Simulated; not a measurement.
# HfNi5: relaxation and properties

The task, for HfNi5: find the equilibrium cell and see whether it has a gap, which orbitals make up the states near it and how charge is shared.

Program: an electronic-structure code. Level of theory: DFT PBE, scalar-relativistic, plane waves, PAW. These are calculated values, not measurements.

2 further runs of the same task are left out: 2 that didn't finish.

## 1. Starting point

Symmetry: F-43m, No. 216, cubic system. Conventional cell: a = 6.596 Å, b = 6.596 Å, c = 6.596 Å, α = 90.00°, β = 90.00°, γ = 90.00°. Around Hf (site symmetry -43m) lie 16 Ni at 2.74 to 2.86 Å. Around Ni (site symmetry 3m) lie 6 Ni at 2.31 to 2.35 Å. Ni (site symmetry -43m) has 12 Ni at 2.73 Å and 4 Hf at 2.86 Å as nearest neighbours.

Structure file:

```
CELL_PARAMETERS angstrom
0.00000 3.29803 3.29803
3.29803 0.00000 3.29803
3.29803 3.29803 0.00000
ATOMIC_POSITIONS crystal
Hf 0.50000 0.50000 0.50000
Ni 0.87601 0.87601 0.87601
Ni 0.37197 0.87601 0.87601
Ni 0.25000 0.25000 0.25000
Ni 0.87601 0.37197 0.87601
Ni 0.87601 0.87601 0.37197
```

Source of the structure: the Materials Project (structure only).

## 2. Probe: one point at the start

input.yaml

```yaml
crystal:
  lattice:
    - [0.0, 3.2980257483, 3.2980257483]
    - [3.2980257483, 0.0, 3.2980257483]
    - [3.2980257483, 3.2980257483, 0.0]
  atoms:
    - { symbol: Hf, position: [0.5, 0.5, 0.5] }
    - { symbol: Ni, position: [0.87600953, 0.87600953, 0.87600953] }
    - { symbol: Ni, position: [0.37197142, 0.87600953, 0.87600953] }
    - { symbol: Ni, position: [0.25, 0.25, 0.25], spin: -2.0 }
    - { symbol: Ni, position: [0.87600953, 0.37197142, 0.87600953] }
    - { symbol: Ni, position: [0.87600953, 0.87600953, 0.37197142] }
basis:
  ecutwfc: 420
kpoints:
  mp_grid: { grid: [6, 6, 6] }
hamiltonian:
  xc: pbe
scf:
  occupations: { method: gaussian, width: 0.1 }
  lower_state_search: "off"
output:
  forces: true
  stress: true
  eigenvalues: true
  populations: true
magnetization:
  spin_polarized: true
```

Command:

```bash
$ dft run input.yaml --threads 1 --pin off --max-ram 2560MiB --backend cpu --events-out ev --progress --plain --runs-dir out
```

What it wrote (excerpt; [...] marks lines left out):

```text
Warning: RAYON_NUM_THREADS=1 ignored (pool sized by the plan → 1); use --threads N
[...]
Pseudopotentials: kind: paw
Pseudopotential: Hf, paw, valence charge 26, recommended cutoff 420 eV (normal), Hf.paw
Pseudopotential: Ni, paw, valence charge 18, recommended cutoff 420 eV (normal), Ni.paw
Functional definition: PBE
[...]
Crystal: 6 atoms, lattice volume = 71.745 Å³
Basis set: ecut = 420 eV, 1411 PW (Γ), exchange–correlation on 64×64×64 points (8 copies of the dense FFT grid, shifted against one another)
Bands: 71, of which v1, the nominal top of the filled ones, is band 58 counted from 1 (57 counted from 0)
Symmetry: 24 space group operations
Space group: F-43m (ITA 216), of the structure as read, at distance tolerance 4.2e-5 Å
[...]
  atom   3  Ni    -0.02061639     0.02061639     0.02061639
  atom   4  Ni     0.00000000    -0.00000000    -0.00000000
  atom   5  Ni     0.02061639    -0.02061639     0.02061639
  atom   6  Ni     0.02061639     0.02061639    -0.02061639
[...]
--- Stress (GPa, compression-positive) ---
        8.381244       0.000000       0.000000
        0.000000       8.381244      -0.000000
        0.000000      -0.000000       8.381244
  P = ⅓ Tr σ = 8.3812 GPa (83.812 kbar)
--- Band table (eV; the first three rows and the last of 32) ---
[...]
--- Löwdin populations: 6 sites ---
  site symbol       q [e]    m [muB]
     0     Hf     26.1108     0.0542
     1     Ni     17.7639    -0.1393
     2     Ni     17.7639    -0.1393
     3     Ni     17.7650    -0.1917
     4     Ni     17.7639    -0.1393
     5     Ni     17.7639    -0.1393
  spilling = 0.009212 (of n_electrons = 116.000000)
```

It took 43 s on 1 thread of Arm Neoverse V1, shared host; peak memory 0.41 GiB.

Site by site:

| atom | moment in the atom's sphere (μB) | Löwdin electrons |
| --- | --- | --- |
| Hf1 | 0.02 | 26.11 |
| Ni2 | -0.14 | 17.76 |
| Ni3 | -0.14 | 17.76 |
| Ni4 | -0.19 | 17.77 |
| Ni5 | -0.14 | 17.76 |
| Ni6 | -0.14 | 17.76 |

The Löwdin counts miss 1.07 of the 116 electrons, which the atomic orbitals do not span, so they are no charges.

The probe gives pressure 8.4 GPa, largest force 0.04 eV/Å, gap on this mesh none (metal). Stress or forces are large, so a loose relaxation on a coarse mesh comes first.

## 3. Coarse relaxation

input.yaml

```yaml
crystal:
  lattice:
    - [0.0, 3.2980257483, 3.2980257483]
    - [3.2980257483, 0.0, 3.2980257483]
    - [3.2980257483, 3.2980257483, 0.0]
  atoms:
    - { symbol: Hf, position: [0.5, 0.5, 0.5] }
    - { symbol: Ni, position: [0.87600953, 0.87600953, 0.87600953], spin: -0.15 }
    - { symbol: Ni, position: [0.37197142, 0.87600953, 0.87600953], spin: -0.15 }
    - { symbol: Ni, position: [0.25, 0.25, 0.25], spin: -0.21 }
    - { symbol: Ni, position: [0.87600953, 0.37197142, 0.87600953], spin: -0.15 }
    - { symbol: Ni, position: [0.87600953, 0.87600953, 0.37197142], spin: -0.15 }
basis:
  ecutwfc: 420
kpoints:
  mp_grid: { grid: [6, 6, 6] }
hamiltonian:
  xc: pbe
scf:
  occupations: { method: gaussian, width: 0.1 }
output:
  forces: true
  stress: true
  eigenvalues: true
  populations: true
magnetization:
  spin_polarized: true
relax:
  adjacent_minimum: "off"
  f_tol: 0.05
  max_steps: 80
  cell: { stress_tol: 0.5 }
```

Command:

```bash
$ dft run input.yaml --threads 1 --pin off --max-ram 2560MiB --backend cpu --events-out ev --progress --plain --runs-dir out
```

What it wrote:

```text
Warning: RAYON_NUM_THREADS=1 ignored (pool sized by the plan → 1); use --threads N
Engine: dft, aarch64-unknown-linux-gnu
Pseudopotentials: kind: paw
Pseudopotential: Hf, paw, valence charge 26, recommended cutoff 420 eV (normal), Hf.paw
Pseudopotential: Ni, paw, valence charge 18, recommended cutoff 420 eV (normal), Ni.paw
Functional definition: PBE
  parameter kappa = 0.804
  parameter beta = 0.06672455060314922
  exchange = pbe_x(kappa = kappa, mu = beta*pi^2/3)
  correlation = pbe_c(beta = beta)
Crystal: 6 atoms, lattice volume = 71.745 Å³
Basis set: ecut = 420 eV, 1411 PW (Γ), exchange–correlation on 64×64×64 points (8 copies of the dense FFT grid, shifted against one another)
Bands: 71, of which v1, the nominal top of the filled ones, is band 58 counted from 1 (57 counted from 0)
Symmetry: 24 space group operations
Space group: F-43m (ITA 216), of the structure as read, at distance tolerance 4.2e-5 Å
Magnetic group: BNS 216.74 (UNI 1576), of the structure as read, at distance tolerance 4.2e-5 Å
k-points: 16 of 216 (time reversal used)
Non-local potential: Hf, projectors of the file, l = 0: 3, l = 1: 2, l = 2: 2, l = 3: 3
Non-local potential: Ni, projectors of the file, l = 0: 3, l = 1: 2, l = 2: 3, l = 3: 1
PAW form: soft (Blöchl's): semilocal exchange-correlation on the pseudo side does not see the compensation charge
PAW one-centre angular grid: Hf, 590 points (default); XC on 64 Gauss nodes
PAW one-centre angular grid: Ni, 590 points (default); XC on 64 Gauss nodes
Initial density: superposition of atomic densities (chi_scale 0.1, normalization cell, long waves kept (reshape's long-wave potential 0.00 eV rms))
Starting moments: Σ|m| = 0.81 μB on 5 of 6 sites
Initial wavefunctions: pseudopotential atomic-orbital guess
Functional: x = pbe(κ = 0.804, μ = 0.2195149727645171), c = pbe(β = 0.06672455060314922)
SCF iter   1: F=—  HF=-44924.194351 eV  |F-HF|=—  |Δ(HF+E_count)|=         —  Δρ=1.09e-1 (↑1.09e-1 ↓1.08e-1)  dr2=2.65e1  dr2_m=6.62e-3  M=-0.679 μB ∫|m|=0.798 μB  β_m=0.30  ethr=3.10e-3  ⟨swp⟩=5.4  Hψ=6832  notcnv=0  defer=46
Mixer restart at iter 1: flushing history
preconditioner: auto → Kerker (q_TF=auto, 2.956 Å⁻¹)  [metal: Δε(μ)=0.008 eV  Ē_g=11.475 eV  σ=0.100 eV  W_gap=0.04  n_scr=26 (ndim 8)  ℏωp=37.7 eV  f_vac=0.000  D(μ)=8.19/eV (n_scr^D=112)]
spin=Collinear: Kerker preconditioning applied to the charge; magnetization (m = ρ↑ − ρ↓) channel mixes plain (no charge-response kernel on spin).
SCF iter   2: F=—  HF=-44916.017366 eV  |F-HF|=—  |Δ(HF+E_count)|=    8.18e0  Δρ=2.01e-2 (↑1.98e-2 ↓2.01e-2)  dr2=4.40e-1  dr2_m=1.31e-2  M=-0.767 μB ∫|m|=0.864 μB  β_m=0.29  ethr=3.10e-3  ⟨swp⟩=3.0  Hψ=4742  notcnv=0  defer=174
SCF iter   3: F=—  HF=-44917.623064 eV  |F-HF|=—  |Δ(HF+E_count)|=    1.61e0  Δρ=1.71e-2 (↑1.56e-2 ↓1.71e-2)  dr2=2.55e-1  dr2_m=9.26e-3  M=-0.771 μB ∫|m|=0.874 μB  β_m=0.58  ethr=3.80e-4  ⟨swp⟩=2.9  Hψ=3644  notcnv=0  defer=172
SCF iter   4: F=—  HF=-44920.996117 eV  |F-HF|=—  |Δ(HF+E_count)|=         —  Δρ=2.85e-2 (↑2.42e-2 ↓2.85e-2)  dr2=1.58e0  dr2_m=1.06e-2  M=-0.810 μB ∫|m|=0.962 μB  β_m=0.58  ethr=2.20e-4  ⟨swp⟩=3.0  Hψ=5085  notcnv=0  defer=172
Mixer restart at iter 4: flushing history
SCF iter   5: F=—  HF=-44921.927460 eV  |F-HF|=—  |Δ(HF+E_count)|=   9.31e-1  Δρ=9.44e-3 (↑9.44e-3 ↓8.66e-3)  dr2=1.30e-1  dr2_m=2.36e-3  M=-0.728 μB ∫|m|=0.889 μB  β_m=0.55  ethr=2.20e-4  ⟨swp⟩=3.0  Hψ=4609  notcnv=0  defer=168
SCF iter   6: F=—  HF=-44921.918223 eV  |F-HF|=—  |Δ(HF+E_count)|=   9.24e-3  Δρ=1.55e-2 (↑1.53e-2 ↓1.55e-2)  dr2=6.79e-1  dr2_m=4.64e-4  M=-0.729 μB ∫|m|=0.906 μB  β_m=0.42  ethr=1.12e-4  ⟨swp⟩=2.8  Hψ=4775  notcnv=0  defer=164
SCF iter   7: F=—  HF=-44921.930587 eV  |F-HF|=—  |Δ(HF+E_count)|=   1.24e-2  Δρ=6.90e-3 (↑6.90e-3 ↓4.91e-3)  dr2=4.60e-2  dr2_m=4.90e-3  M=-0.670 μB ∫|m|=0.855 μB  β_m=0.63  ethr=1.12e-4  ⟨swp⟩=2.6  Hψ=4258  notcnv=0  defer=164
SCF iter   8: F=—  HF=-44921.933163 eV  |F-HF|=—  |Δ(HF+E_count)|=   2.58e-3  Δρ=6.24e-3 (↑6.05e-3 ↓6.24e-3)  dr2=5.44e-2  dr2_m=2.82e-5  M=-0.683 μB ∫|m|=0.870 μB  β_m=0.55  ethr=3.97e-5  ⟨swp⟩=2.0  Hψ=4372  notcnv=0  defer=162
SCF iter   9: F=—  HF=-44921.933753 eV  |F-HF|=—  |Δ(HF+E_count)|=   5.90e-4  Δρ=1.77e-3 (↑1.77e-3 ↓1.32e-3)  dr2=7.72e-3  dr2_m=1.68e-4  M=-0.681 μB ∫|m|=0.863 μB  β_m=0.56  ethr=3.97e-5  ⟨swp⟩=2.0  Hψ=4239  notcnv=0  defer=162
SCF iter  10: F=—  HF=-44921.936988 eV  |F-HF|=—  |Δ(HF+E_count)|=   3.24e-3  Δρ=9.53e-4 (↑9.53e-4 ↓5.60e-4)  dr2=1.47e-3  dr2_m=8.75e-5  M=-0.673 μB ∫|m|=0.856 μB  β_m=0.65  ethr=6.66e-6  ⟨swp⟩=2.4  Hψ=3142  notcnv=0  defer=162
SCF iter  11: F=—  HF=-44921.937958 eV  |F-HF|=—  |Δ(HF+E_count)|=   9.70e-4  Δρ=5.10e-4 (↑5.10e-4 ↓2.87e-4)  dr2=2.20e-4  dr2_m=2.91e-5  M=-0.667 μB ∫|m|=0.850 μB  β_m=0.67  ethr=1.26e-6  ⟨swp⟩=2.0  Hψ=3342  notcnv=0  defer=162
SCF iter  12: F=—  HF=-44921.937978 eV  |F-HF|=—  |Δ(HF+E_count)|=   2.05e-5  Δρ=1.57e-4 (↑4.58e-5 ↓1.57e-4)  dr2=8.36e-6  dr2_m=5.30e-6  M=-0.665 μB ∫|m|=0.848 μB  β_m=0.82  ethr=1.90e-7  ⟨swp⟩=2.0  Hψ=3531  notcnv=0  defer=162
SCF iter  13: F=—  HF=-44921.937988 eV  |F-HF|=—  |Δ(HF+E_count)|=   9.46e-6  Δρ=1.04e-4 (↑1.04e-4 ↓6.86e-5)  dr2=1.86e-5  dr2_m=2.16e-7  M=-0.665 μB ∫|m|=0.848 μB  β_m=0.82  ethr=7.21e-9  ⟨swp⟩=2.0  Hψ=3679  notcnv=0  defer=162
SCF iter  14: F=—  HF=-44921.937988 eV  |F-HF|=—  |Δ(HF+E_count)|=   2.75e-7  Δρ=3.52e-5 (↑3.52e-5 ↓2.02e-5)  dr2=1.68e-6  dr2_m=4.75e-8  M=-0.665 μB ∫|m|=0.847 μB  β_m=0.80  ethr=7.21e-9  ⟨swp⟩=2.0  Hψ=2854  notcnv=0  defer=162
SCF iter  15: F=—  HF=-44921.937988 eV  |F-HF|=—  |Δ(HF+E_count)|=   2.21e-7  Δρ=3.13e-5 (↑3.12e-5 ↓3.13e-5)  dr2=1.90e-6  dr2_m=9.70e-8  M=-0.664 μB ∫|m|=0.846 μB  β_m=0.90  ethr=1.44e-9  ⟨swp⟩=2.0  Hψ=3109  notcnv=0  defer=162
SCF iter  16: F=—  HF=-44921.937988 eV  |F-HF|=—  |Δ(HF+E_count)|=   1.29e-7  Δρ=2.60e-5 (↑2.60e-5 ↓5.84e-6)  dr2=5.40e-7  dr2_m=7.14e-8  M=-0.664 μB ∫|m|=0.846 μB  β_m=0.95  ethr=1.44e-9  ⟨swp⟩=2.0  Hψ=2952  notcnv=0  defer=162
SCF iter  17: F=—  HF=-44921.937988 eV  |F-HF|=—  |Δ(HF+E_count)|=   1.07e-8  Δρ=1.14e-5 (↑1.14e-5 ↓1.02e-5)  dr2=2.43e-7  dr2_m=4.79e-10  M=-0.664 μB ∫|m|=0.846 μB  β_m=0.82  ethr=4.65e-10  ⟨swp⟩=2.0  Hψ=2608  notcnv=0  defer=162
SCF iter  18: F=—  HF=-44921.937988 eV  |F-HF|=—  |Δ(HF+E_count)|=   4.40e-8  Δρ=3.51e-6 (↑3.51e-6 ↓2.58e-6)  dr2=2.12e-8  dr2_m=1.65e-10  M=-0.664 μB ∫|m|=0.846 μB  β_m=0.74  ethr=2.10e-10  ⟨swp⟩=1.0  Hψ=2272  notcnv=0  defer=162
SCF iter  19: F=-44921.937988 eV  HF=-44921.937988 eV  |F-HF|=2.05e-8  |Δ(HF+E_count)|=   3.99e-9  Δρ=3.69e-6 (↑3.69e-6 ↓2.31e-6)  dr2=2.21e-8  dr2_m=4.36e-10  M=-0.664 μB ∫|m|=0.846 μB  ethr=1.83e-11  ⟨swp⟩=7.4  Hψ=8248  notcnv=0
SCF 1 converged in 19 iterations: F = -44921.937988 eV  dr2 = 2.21e-8
relax step   1: F+E_penalty+E_count = -44921.93798805 eV  Δ(F+E_penalty+E_count) = +0.000e0 eV  max|allowed force component| = 2.062e-2 eV/Å  Δτ_max = 0.0000 Å  P = +8.381 GPa  Ω = 71.745 Å³  (19 SCF iters, dr2 threshold 1.00e-7 eV, accepted)
[... 26 lines left out ...]
relax step   2: F+E_penalty+E_count = -44922.00541199 eV  Δ(F+E_penalty+E_count) = -6.742e-2 eV  max|allowed force component| = 2.833e-2 eV/Å  Δτ_max = 0.0004 Å  P = +2.328 GPa  Ω = 73.821 Å³  energy of the carried Pulay correction = -8.759e-4 eV  (17 SCF iters, dr2 threshold 6.00e-7 eV, accepted)
[... 19 lines left out ...]
relax step   3: F+E_penalty+E_count = -44922.01154078 eV  Δ(F+E_penalty+E_count) = -6.129e-3 eV  max|allowed force component| = 1.446e-2 eV/Å  Δτ_max = 0.0006 Å  P = +0.158 GPa  Ω = 74.651 Å³  energy of the carried Pulay correction = -1.219e-3 eV  (14 SCF iters, dr2 threshold 6.00e-7 eV, accepted)
[... 14 lines left out ...]
relax step   4: F+E_penalty+E_count = -44922.01258694 eV  Δ(F+E_penalty+E_count) = -1.046e-3 eV  max|allowed force component| = 1.443e-2 eV/Å  Δτ_max = 0.0000 Å  P = +0.149 GPa  Ω = 74.651 Å³  stress off target by 1.49e-1 GPa  SCF on the basis re-selected at this cell (its energy is not comparable with the rows above)  (9 SCF iters)
basis re-selected at this cell: Δ(F+E_penalty+E_count) = -1.046e-3 eV, ΔP = -0.009 GPa vs the last step (what re-selecting the basis moved, of the pressure what is left beyond the Pulay correction that the steps carried, after the strain that the cell walked since its last selection, with what the two solves' SCF thresholds leave and, on support functions, any second-order correction that the steps lacked; it is no measure of the basis error at this ecutwfc). This SCF's stress stands 1.49e-1 GPa from its target on what of the cell is left free (relax.cell.stress_tol is 5.00e-1 GPa) and its largest allowed force component is 1.44e-2 eV/Å (relax.f_tol is 5.00e-2 eV/Å): within both
SCF converged after 9 iterations
Magnetization: -0.7375 μB (57.6313 up, 58.3687 down)
Absolute magnetization: 0.9577 μB (∫|ρ↑−ρ↓|, with the PAW one-centre terms)
Spin contamination: 0.0126 ħ² per cell (⟨S²⟩ above its minimum at these occupations)
Per-site moments (μB) at R_I (Å): [(0.029405000490591384, 1.1438730452333854), (-0.1547090863613919, 0.9670626290253631), (-0.15470908636139213, 0.9670626290253631), (-0.22262570076530128, 1.1422260405276055), (-0.1547090863613921, 0.9670626290253631), (-0.15470908636139197, 0.9670626290253631)]
Free energy (F): -44922.012587 eV
Harris-Foulkes:  -44922.012587 eV  (|F-HF|=3.77e-9)
Internal energy: -44921.985368 eV  (E = F + TS)
E sigma→0 (E₀):  -44921.998977 eV
Entropy (-TS):   -0.027219 eV (-4.537 meV/atom)
Fermi energy:    19.048035 eV
--- Per-component energies (eV) ---
  E_band       = -1307.219886
  E_kinetic    = 1839.225428
  E_local      = -22163.007094  (includes V_loc(G=0)·N_el)
  E_nonlocal   = 1932.054900
  E_hartree    = 9552.055532
  E_xc         = -725.664334
  E_vxc        = -815.060214  (∫ρ·V_xc dr)
  E_paw        = -15076.509903  (= ΣΔE_a)
  E_vpaw       = -1204.540820  (= ΣTr[D̂ρ^β])
  E_aug_tail   = 0.002389  (compensation charges beyond the density's cutoff)
  E_ewald      = -20280.142285
  E_smearing   = -0.027219  (= −TS)
  E_closure    = -0.000000  (closes the sum)
  Σ components = -44922.012587   (vs F -44922.012587, Δ=0.00e0)
--- Forces (eV/Å), atoms counted from 1 ---
  atom   1  Hf    -0.00000000    -0.00000000    -0.00000000
  atom   2  Ni    -0.01442869    -0.01442869    -0.01442869
  atom   3  Ni    -0.01442869     0.01442869     0.01442869
  atom   4  Ni     0.00000000     0.00000000    -0.00000000
  atom   5  Ni     0.01442869    -0.01442869     0.01442869
  atom   6  Ni     0.01442869     0.01442869    -0.01442869
  max |Σ_I F_I| component: 7.29e-17 eV/Å
--- Stress (GPa, compression-positive) ---
        0.149395       0.000000       0.000000
        0.000000       0.149395      -0.000000
        0.000000      -0.000000       0.149395
  P = ⅓ Tr σ = 0.1494 GPa (1.494 kbar)
--- Band table (eV; the first three rows and the last of 32) ---
  k-point 0 ↑: bands = ["-83.9746", "-83.9297", "-83.9297", "-83.9297", "-83.3461", "-44.6947", "-44.4592", "-44.4592", "-44.4592", "-44.3154", "-44.3154", "-44.2580", "-44.2580", "-44.2580", "-44.2049", "-44.2049", "-44.2049", "-43.7499", "-43.7499", "-43.7499", "-42.6585", "-11.3347", "-11.3347", "-11.3347", "7.3810", "7.3810", "7.3810", "7.3810", "7.3863", "7.3863", "7.3863", "10.4225", "14.3569", "15.1758", "15.1758", "15.1758", "16.0117", "16.0117", "16.0117", "16.3202", "16.3202", "17.3216", "17.3216", "17.6910", "17.6910", "17.6910", "18.1013", "18.1013", "18.1013", "18.1698", "18.1698", "18.2833", "18.2833", "18.2833", "19.2967", "19.2967", "19.2967", "19.4540", "19.4540", "19.4540", "19.8980", "20.8460", "20.8460", "24.4624", "24.4624", "24.4624", "24.9828", "28.1085", "28.1085", "28.1085", "28.8672"]
[... 3 lines left out ...]
--- Relaxed structure (3 steps of the walk, 3 accepted, 1 SCFs on fresh bases) ---
  F+E_penalty+E_count = -44922.01258694 eV   max|allowed force component| = 1.443e-2 eV/Å   (the final SCF, on the basis selected at the relaxed cell)
  cell:  # Å, volume = 74.6506 Å³
    - [-2.038148813158236e-34, 3.34195919911867, 3.34195919911867]
    - [3.34195919911867, 4.394758378372446e-34, 3.34195919911867]
    - [3.34195919911867, 3.34195919911867, -6.815060093997853e-34]
  atoms:
    - { symbol: Hf, position: [0.5, 0.5, 0.5] }
    - { symbol: Ni, position: [0.8759906259530096, 0.8759906259530096, 0.8759906259530096] }
    - { symbol: Ni, position: [0.3720281221409715, 0.8759906259530096, 0.8759906259530095] }
    - { symbol: Ni, position: [0.25, 0.25, 0.25] }
    - { symbol: Ni, position: [0.8759906259530096, 0.3720281221409715, 0.8759906259530095] }
    - { symbol: Ni, position: [0.8759906259530096, 0.8759906259530096, 0.3720281221409715] }
--- Löwdin populations: 6 sites ---
  site symbol       q [e]    m [muB]
     0     Hf     26.0735     0.0657
     1     Ni     17.7689    -0.1539
     2     Ni     17.7689    -0.1539
     3     Ni     17.7650    -0.2245
     4     Ni     17.7689    -0.1539
     5     Ni     17.7689    -0.1539
  spilling = 0.009361 (of n_electrons = 116.000000)
```

Run time: 2.6 min. Hardware: 1 thread of Arm Neoverse V1, shared host; peak memory 0.45 GiB.

Relaxation path:

```
step  E - E(step 1) (eV/cell)  largest force component (eV/Å)  pressure (GPa)  volume (Å³)
   1                   0.0000                          0.0206            8.38        71.75
   2                  -0.0674                          0.0283            2.33        73.82
   3                  -0.0736                          0.0145            0.16        74.65
   4                  -0.0746                          0.0144            0.15        74.65
```

Step 1 is the start. Step 4 repeats the geometry before it on a plane-wave basis chosen anew for that cell, so its energy need not be comparable with the rows above.

Lengths and angles in the start's conventional setting:

|  | before | after | change |
| --- | --- | --- | --- |
| a (Å) | 6.596 | 6.684 | +1.3 % |
| b (Å) | 6.596 | 6.684 | +1.3 % |
| c (Å) | 6.596 | 6.684 | +1.3 % |
| volume (Å³/atom) | 11.96 | 12.44 | +4.0 % |
| shortest distance (Å) | 2.313 | 2.344 | +1.3 % |
| space group (0.01 Å) | F-43m | F-43m | same |

The run keeps the 24 symmetry operations of the start, so it could not have lowered the symmetry.

Per atom:

| atom | moment in the atom's sphere (μB) | Löwdin electrons |
| --- | --- | --- |
| Hf1 | 0.03 | 26.07 |
| Ni2 | -0.15 | 17.77 |
| Ni3 | -0.15 | 17.77 |
| Ni4 | -0.22 | 17.77 |
| Ni5 | -0.15 | 17.77 |
| Ni6 | -0.15 | 17.77 |

The Löwdin counts miss 1.09 of the 116 electrons, which the atomic orbitals do not span, so they are no charges.

(Part 1 of 3 ends here.)
